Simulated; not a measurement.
# C6H7Al: one molecule under many settings, part 2 of 2

Gaussian basis; the settings change from run to run.

**7. B97/pcseg-2**

Options: charge +1, multiplicity 2, atoms shaken by 0.08 Å, high accuracy.

File in.yaml:

```yaml
crystal:
  periodic: [false, false, false]
  atoms:
    - {symbol: Al, position_ang: [0.046614, -1.727917, 2.148982]}
    - {symbol: C, position_ang: [0.103392, -0.472768, 0.573472]}
    - {symbol: C, position_ang: [0.599286, -0.761348, -0.447446]}
    - {symbol: C, position_ang: [0.716190, 0.098315, -1.554850]}
    - {symbol: C, position_ang: [0.000832, 1.219068, -1.502074]}
    - {symbol: C, position_ang: [-0.703448, 1.633727, -0.485901]}
    - {symbol: C, position_ang: [-0.664520, 0.785249, 0.686456]}
    - {symbol: H, position_ang: [0.648542, -3.119677, 2.040028]}
    - {symbol: H, position_ang: [-0.698147, -1.365757, 3.408170]}
    - {symbol: H, position_ang: [1.077140, -1.702096, -0.832424]}
    - {symbol: H, position_ang: [1.179979, -0.275160, -2.492319]}
    - {symbol: H, position_ang: [0.094777, 2.133077, -2.510345]}
    - {symbol: H, position_ang: [-1.239261, 2.719828, -0.390084]}
    - {symbol: H, position_ang: [-1.269348, 0.893983, 1.631819]}
basis:
  gaussian: {orbitals: pcseg-2}
total_charge: 1
magnetization: {spin_polarized: true, initial_magnetization: 1}
hamiltonian: {xc: {name: B97}}
accuracy: high
output: {forces: true}
```

Started as:

```console
$ dft run in.yaml --threads 4 --pin off --events-out ev --progress --plain --max-ram 11315MiB
```

Standard output, cut to the lines that bear on the results:

```text
Functional definition: B97
  name "B97"
  cite "Becke, J. Chem. Phys. 107, 8554 (1997) doi:10.1063/1.475007"
[...]
      + integral(e_c_pw_opposite_spin*poly(b97_u_opposite, cos0, cos1, cos2))
5797 factors; integrals over basis functions are off by at most 2.5e-8 eV
[...]
mean field -12919.61458806 eV, -474.7870788821 hartree, gradient 5.9e-8 eV, S^2 0.758768; 6 other end points of the search recorded, 0 dependent functions left out
[...]
reference -12919.61459165 eV, -474.7870790139 hartree; 28, 27 occupied and 284, 285 virtual orbitals, 5797 factors
Total energy: -12919.61459165 eV, -474.7870790139 hartree
Atom 0 at     0.046614    -1.727917     2.148982 Å, force    -0.091360    -0.295280    -0.198703 eV/Å
Atom 1 at     0.103392    -0.472768     0.573472 Å, force    -7.585888     4.201368    13.934940 eV/Å
[...]
Atom 4 at     0.000832     1.219068    -1.502074 Å, force     0.995993     5.822402    -7.225233 eV/Å
Atom 5 at    -0.703448     1.633727    -0.485901 Å, force    -3.490834     2.842656     4.924795 eV/Å
Atom 6 at    -0.664520     0.785249     0.686456 Å, force    -0.473887    -0.923276     0.520761 eV/Å
Atom 7 at     0.648542    -3.119677     2.040028 Å, force     0.524298    -0.624173    -0.415544 eV/Å
Atom 8 at    -0.698147    -1.365757     3.408170 Å, force    -0.552168     0.707964     0.754743 eV/Å
Atom 9 at     1.077140    -1.702096    -0.832424 Å, force    -0.667223    -0.035816     1.335234 eV/Å
Atom 10 at     1.179979    -0.275160    -2.492319 Å, force    -0.192947     0.501281     0.770547 eV/Å
Atom 11 at     0.094777     2.133077    -2.510345 Å, force    -0.188877    -3.145917     3.015462 eV/Å
Atom 12 at    -1.239261     2.719828    -0.390084 Å, force     1.414517    -2.835962    -0.372109 eV/Å
Atom 13 at    -1.269348     0.893983     1.631819 Å, force     0.805107     0.622664    -1.161997 eV/Å
Dipole moment:     0.004834     0.350203    -0.347420 e Å
```

Wall time 84 s (4 threads of Intel Xeon Platinum 8488C, shared host); peak memory 4.3 GiB.

Largest force 16.900 eV/Å, ⟨S²⟩ 0.759.

**8. RPBE/x2c-TZVPPall**

Options: relativity set to scalar.

File in.yaml:

```yaml
crystal:
  periodic: [false, false, false]
  atoms:
    - {symbol: Al, position_ang: [0.017201, -1.712000, 2.099449]}
    - {symbol: C, position_ang: [0.003415, -0.485999, 0.596023]}
    - {symbol: C, position_ang: [0.649994, -0.802533, -0.605740]}
    - {symbol: C, position_ang: [0.643815, 0.070493, -1.683080]}
    - {symbol: C, position_ang: [-0.014204, 1.287918, -1.580396]}
    - {symbol: C, position_ang: [-0.663611, 1.628738, -0.402342]}
    - {symbol: C, position_ang: [-0.652415, 0.749661, 0.670004]}
    - {symbol: H, position_ang: [0.777869, -3.099496, 1.960801]}
    - {symbol: H, position_ang: [-0.731655, -1.304866, 3.439745]}
    - {symbol: H, position_ang: [1.170345, -1.751467, -0.703619]}
    - {symbol: H, position_ang: [1.151292, -0.196015, -2.603676]}
    - {symbol: H, position_ang: [-0.020878, 1.973141, -2.420937]}
    - {symbol: H, position_ang: [-1.177853, 2.580143, -0.322073]}
    - {symbol: H, position_ang: [-1.166114, 1.032880, 1.584739]}
basis:
  gaussian: {orbitals: x2c-TZVPPall}
hamiltonian: {xc: {name: RPBE}, pseudopotentials: {relativity: scalar}}
output: {forces: true}
```

The command is unchanged.

Standard output, cut to the lines that bear on the results:

```text
Functional definition: RPBE
  name "RPBE"
  cite "Hammer, Hansen & Nørskov, Phys. Rev. B 59, 7413 (1999) doi:10.1103/PhysRevB.59.7413"
  cite "Perdew, Burke & Ernzerhof, Phys. Rev. Lett. 77, 3865 (1996) doi:10.1103/PhysRevLett.77.3865"
[...]
1760 factors; their error is unknown
[...]
mean field -12949.38708012 eV, -475.8811977844 hartree, gradient 7.2e-5 eV, S^2 0.000000; 0 other end points of the search recorded, 0 dependent functions left out
[...]
reference -12949.38713629 eV, -475.8811998487 hartree; 28, 28 occupied and 298, 298 virtual orbitals, 1760 factors
Total energy: -12949.38713629 eV, -475.8811998487 hartree
Relativity: scalar
Atom 0 at     0.017201    -1.712000     2.099449 Å, force     0.001372    -0.126778     0.155751 eV/Å
Atom 1 at     0.003415    -0.485999     0.596023 Å, force     0.003236    -0.287936     0.352424 eV/Å
[...]
Atom 4 at    -0.014204     1.287918    -1.580396 Å, force    -0.002943     0.311440    -0.382279 eV/Å
Atom 5 at    -0.663611     1.628738    -0.402342 Å, force    -0.225228     0.414049     0.038673 eV/Å
Atom 6 at    -0.652415     0.749661     0.670004 Å, force    -0.221474     0.129664     0.384255 eV/Å
Atom 7 at     0.777869    -3.099496     1.960801 Å, force     0.077298    -0.153429     0.000780 eV/Å
Atom 8 at    -0.731655    -1.304866     3.439745 Å, force    -0.076300     0.029666     0.151157 eV/Å
Atom 9 at     1.170345    -1.751467    -0.703619 Å, force     0.132106    -0.233937    -0.034085 eV/Å
Atom 10 at     1.151292    -0.196015    -2.603676 Å, force     0.132068    -0.067538    -0.241528 eV/Å
Atom 11 at    -0.020878     1.973141    -2.420937 Å, force    -0.002007     0.176486    -0.216517 eV/Å
Atom 12 at    -1.177853     2.580143    -0.322073 Å, force    -0.133964     0.249047     0.019125 eV/Å
Atom 13 at    -1.166114     1.032880     1.584739 Å, force    -0.130329     0.079226     0.223331 eV/Å
Dipole moment:    -0.001770     0.156549    -0.191866 e Å
```

Wall time 2.7 s (4 threads of Intel Xeon Platinum 8488C, shared host); peak memory 0.55 GiB.

Largest force 0.493 eV/Å, dipole 1.19 D.

**9. r2SCAN/6-31++G****

This run has D3(BJ) with three-body dispersion, the search for lower states set to full.

in.yaml: that of step 8 with these lines changed.

```diff
@@ -18,4 +18,5 @@
 basis:
-  gaussian: {orbitals: x2c-TZVPPall}
-hamiltonian: {xc: {name: RPBE}, pseudopotentials: {relativity: scalar}}
+  gaussian: {orbitals: "6-31++G**"}
+hamiltonian: {xc: {name: r2SCAN}, dispersion: d3bjatm}
+scf: {lower_state_search: full}
 output: {forces: true}
```

The command is unchanged.

Standard output, cut to the lines that bear on the results:

```text
Functional definition: r2SCAN
  name "r2SCAN"
  cite "Furness, Kaplan, Ning, Perdew & Sun, J. Phys. Chem. Lett. 11, 8208 (2020) doi:10.1021/acs.jpclett.0c02405"
  cite "Furness, Kaplan, Ning, Perdew & Sun, J. Phys. Chem. Lett. 11, 9248 (2020) doi:10.1021/acs.jpclett.0c03077"
  parent r2scan
[...]
1799 factors; their error is unknown
[...]
mean field -12927.83622441 eV, -475.0892184450 hartree, gradient 4.3e-5 eV, S^2 0.000000; 0 other end points of the search recorded, 0 dependent functions left out
[...]
reference -12927.83626635 eV, -475.0892199861 hartree; 28, 28 occupied and 151, 151 virtual orbitals, 1799 factors
Total energy: -12927.94600224 eV, -475.0932527058 hartree
Atom 0 at     0.017201    -1.712000     2.099449 Å, force     0.000969    -0.086934     0.106932 eV/Å
Atom 1 at     0.003415    -0.485999     0.596023 Å, force     0.003545    -0.301376     0.368803 eV/Å
[...]
Atom 4 at    -0.014204     1.287918    -1.580396 Å, force    -0.002463     0.261474    -0.320987 eV/Å
Atom 5 at    -0.663611     1.628738    -0.402342 Å, force    -0.195486     0.360719     0.032019 eV/Å
Atom 6 at    -0.652415     0.749661     0.670004 Å, force    -0.186750     0.120619     0.309710 eV/Å
Atom 7 at     0.777869    -3.099496     1.960801 Å, force     0.020951    -0.033987    -0.009924 eV/Å
Atom 8 at    -0.731655    -1.304866     3.439745 Å, force    -0.021223     0.016636     0.031385 eV/Å
Atom 9 at     1.170345    -1.751467    -0.703619 Å, force     0.062009    -0.110701    -0.015151 eV/Å
Atom 10 at     1.151292    -0.196015    -2.603676 Å, force     0.061351    -0.031024    -0.112435 eV/Å
Atom 11 at    -0.020878     1.973141    -2.420937 Å, force    -0.001084     0.080819    -0.099163 eV/Å
Atom 12 at    -1.177853     2.580143    -0.322073 Å, force    -0.062290     0.115796     0.008727 eV/Å
Atom 13 at    -1.166114     1.032880     1.584739 Å, force    -0.060990     0.036333     0.105724 eV/Å
Dipole moment:    -0.001666     0.146831    -0.179945 e Å
```

Wall time 2.6 s (4 threads of Intel Xeon Platinum 8488C, shared host); peak memory 0.31 GiB.

Largest force 0.476 eV/Å, dipole 1.12 D.

**10. LC-wPBE/ANO-RCC-VTZP**

This run has charge -1, multiplicity 2.

in.yaml: that of step 9 with these lines changed.

```diff
@@ -18,5 +18,6 @@
 basis:
-  gaussian: {orbitals: "6-31++G**"}
-hamiltonian: {xc: {name: r2SCAN}, dispersion: d3bjatm}
-scf: {lower_state_search: full}
+  gaussian: {orbitals: ANO-RCC-VTZP}
+total_charge: -1
+magnetization: {spin_polarized: true, initial_magnetization: 1}
+hamiltonian: {xc: {name: LC-wPBE}}
 output: {forces: true}
```

Launched as before.

Standard output, cut to the lines that bear on the results:

```text
Functional definition: LC-wPBE
  name "LC-wPBE"
  cite "Vydrov & Scuseria, J. Chem. Phys. 125, 234109 (2006) doi:10.1063/1.2409292"
  cite "Heyd & Scuseria, J. Chem. Phys. 120, 7274 (2004) doi:10.1063/1.1668634"
  cite "Ernzerhof & Perdew, J. Chem. Phys. 109, 3313 (1998) doi:10.1063/1.476928"
  cite "Perdew, Burke & Ernzerhof, Phys. Rev. Lett. 77, 3865 (1996) doi:10.1103/PhysRevLett.77.3865"
  parent pbe
[...]
2014 factors; their error is unknown
769 factors; integrals over basis functions are off by at most 5.1e-5 eV
[...]
mean field -12942.83557249 eV, -475.6404343199 hartree, gradient 4.3e-5 eV, S^2 0.781560; 0 other end points of the search recorded, 0 dependent functions left out
[...]
reference -12942.83557250 eV, -475.6404343203 hartree; 29, 28 occupied and 283, 284 virtual orbitals, 2014 factors
Total energy: -12942.83557250 eV, -475.6404343203 hartree
Relativity: scalar
[...]
Atom 4 at    -0.014204     1.287918    -1.580396 Å, force    -0.002721     0.242785    -0.296985 eV/Å
Atom 5 at    -0.663611     1.628738    -0.402342 Å, force     0.068228    -0.371886     0.296595 eV/Å
Atom 6 at    -0.652415     0.749661     0.670004 Å, force    -0.009826     0.461102    -0.554975 eV/Å
Atom 7 at     0.777869    -3.099496     1.960801 Å, force     0.125354    -0.227953    -0.023944 eV/Å
Atom 8 at    -0.731655    -1.304866     3.439745 Å, force    -0.123477     0.068539     0.219896 eV/Å
Atom 9 at     1.170345    -1.751467    -0.703619 Å, force    -0.025917     0.015345     0.044163 eV/Å
Atom 10 at     1.151292    -0.196015    -2.603676 Å, force     0.014634     0.001221    -0.037227 eV/Å
Atom 11 at    -0.020878     1.973141    -2.420937 Å, force    -0.000451     0.013759    -0.016873 eV/Å
Atom 12 at    -1.177853     2.580143    -0.322073 Å, force    -0.015051     0.036063    -0.008166 eV/Å
Atom 13 at    -1.166114     1.032880     1.584739 Å, force     0.026494    -0.046249    -0.006618 eV/Å
Dipole moment:    -0.010801     1.016861    -1.246930 e Å
```

It took 22 s on 4 threads of Intel Xeon Platinum 8488C, shared host; peak memory 1.6 GiB.

Largest force 0.724 eV/Å, ⟨S²⟩ 0.782.

**11. All runs side by side**

| level | charge | multiplicity | geometry | functions | energy (eV) | time |
| --- | --- | --- | --- | --- | --- | --- |
| B97/6-31++G** | 0 | 1 | relaxed | 179 | -12929.523 | 3.9 s |
| revPBE0/def2-SVPD | 0 | 1 | relaxed | 200 | -12922.990 | 2.4 s |
| PBEsol/6-31++G** | 0 | 1 | relaxed | 179 | -12879.612 | 1.3 s |
| wB97X-V/def2-TZVP | 0 | 1 | relaxed | 265 | -12932.010 | 4 s |
| B2PLYP/6-31G | 0 | 1 | relaxed | 81 | -12916.976 | 2.1 s |
| B97/pcseg-2 | 1 | 2 | shaken | 312 | -12919.615 | 84 s |
| RPBE/x2c-TZVPPall | 0 | 1 | relaxed | 326 | -12949.387 | 2.7 s |
| r2SCAN/6-31++G** | 0 | 1 | relaxed | 179 | -12927.946 | 2.6 s |
| LC-wPBE/ANO-RCC-VTZP | -1 | 2 | relaxed | 312 | -12942.836 | 22 s |

**12. Results**

This closing draws on all 2 parts.

| quantity | value |
| --- | --- |
| runs | 9 |
| quickest | PBEsol/6-31++G**, 1.3 s |
| slowest | B97/pcseg-2, 84 s |
| spread of total energies, same state and geometry | 69.8 eV |
| dipole, same state and geometry | 1.09 to 1.19 D |

**Reading.** B97/pcseg-2 took 65 times as long as PBEsol/6-31++G**. The jobs differ in tasks and options as well as level. Total energies at one charge and spin differ by 70 eV between levels, so only differences within one level mean anything. Some of these runs are scalar-relativistic and others not, which shifts the totals of all-electron atoms past neon by several eV an atom and more; core potentials, where a basis has them, take the core out of the total altogether. At the PBE0-D4/def2-TZVP geometry and in the same state, the sound runs without point charges leave forces up to 0.78 eV/Å (B2PLYP/6-31G). At that geometry and state the dipole changes by 10 % between the lowest and highest value.
